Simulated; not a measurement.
Wanted: the native input for a run.

| Property | Result |
| --- | --- |
| Task | relaxation of cell and atoms |
| Functional | LDA |
| Potentials or basis | built-in PAW |
| Cutoff | 420 eV (not typed: the program's choice for these potentials) |
| k mesh | 5 × 5 × 8 |
| Occupations | fermi-dirac, width 0.05 eV |
| Spin | collinear spin, ferromagnetic start |
| Starting moments | [2.0, 0.0, 0.0, 0.0, 0.0] μB |
| Hubbard terms | Co d U = 2 eV |
| Hubbard projectors | ortho-atomic (the default) |
| Double counting | fll (the default) |

CoCl2O2:

```
Co Cl O
1.0
     3.58087   -3.92695    0.00000
     3.58087    3.92695    0.00000
    -0.42040    0.00000    3.45761
Co Cl O
1 2 2
Direct
  0.00000 0.00000 0.00000
  0.76552 0.76552 0.42794
  0.23448 0.23448 0.57206
  0.79184 0.20816 0.00000
  0.20816 0.79184 0.00000
```

The cell comes from a database or a generator and needn't be the stable form of this composition.

The input as run:

input.yaml

```yaml
crystal:
  lattice:
    - [3.580871, -3.926953, 0.0]
    - [3.580871, 3.926953, 0.0]
    - [-0.420397, 0.0, 3.457614]
  atoms:
    - { symbol: Co, position: [0.0, 0.0, 0.0], spin: 2.0 }
    - { symbol: Cl, position: [0.765523, 0.765523, 0.427941] }
    - { symbol: Cl, position: [0.234477, 0.234477, 0.572059] }
    - { symbol: O, position: [0.791837, 0.208163, 0.0] }
    - { symbol: O, position: [0.208163, 0.791837, 0.0] }
hamiltonian:
  xc: lda
  pseudopotentials: { kind: paw }
  hubbard: { sites: [{ species: Co, l: d, u_eff: 2.0 }] }
magnetization:
  spin_polarized: true
kpoints:
  mp_grid: { grid: [5, 5, 8] }
scf:
  occupations: { method: fermi_dirac, width: 0.05 }
output:
  forces: true
  stress: true
  eigenvalues: true
relax:
  f_tol: 0.01
  max_steps: 40
  cell: { stress_tol: 0.05 }
```

Potentials or basis: built-in PAW.

Run with:

```bash
$ dft run input.yaml --threads 2 --pin off --max-ram 5632MiB --backend cpu --events-out ev --progress --plain --runs-dir out
```

Results of the run:

```json
{"Relaxed volume": "12.60 Å³/atom", "Relaxed cell": "a = 4.377 Å, b = 4.377 Å, c = 3.318 Å, α = 84.89°, β = 84.89°, γ = 86.94°", "Space group after relaxing (to 0.05 Å)": "C2/m (No. 12)", "Energy gained by relaxing": "123.8 meV/atom", "Ionic steps": "22", "Pressure after relaxing": "0.0 GPa", "Band gap on the k mesh": "none (metal or under the smearing width)", "Net moment": "1.48 μB per cell", "Absolute moment": "1.64 μB per cell", "Site moments": "Co +0.87; Cl -0.02; O +0.23 μB"}
```

Caveat: the magnetic or orbital state may not be the lowest; the volume moved by over 15 %; the plane-wave basis is chosen anew once the cell has moved, so the energies of steps on either side of that aren't comparable; the pressure holds a Pulay correction of +0.6 GPa for the finite cutoff; a cell with one magnetic atom can't hold antiferromagnetic order, which such compounds often take; the PAW data sets come from PBE, with cores solved anew for the run's functional, which leaves a small shift of forces and pressure.

It took 5 min on 2 threads of Arm Neoverse V2, on a shared host, peak memory 0.65 GiB.
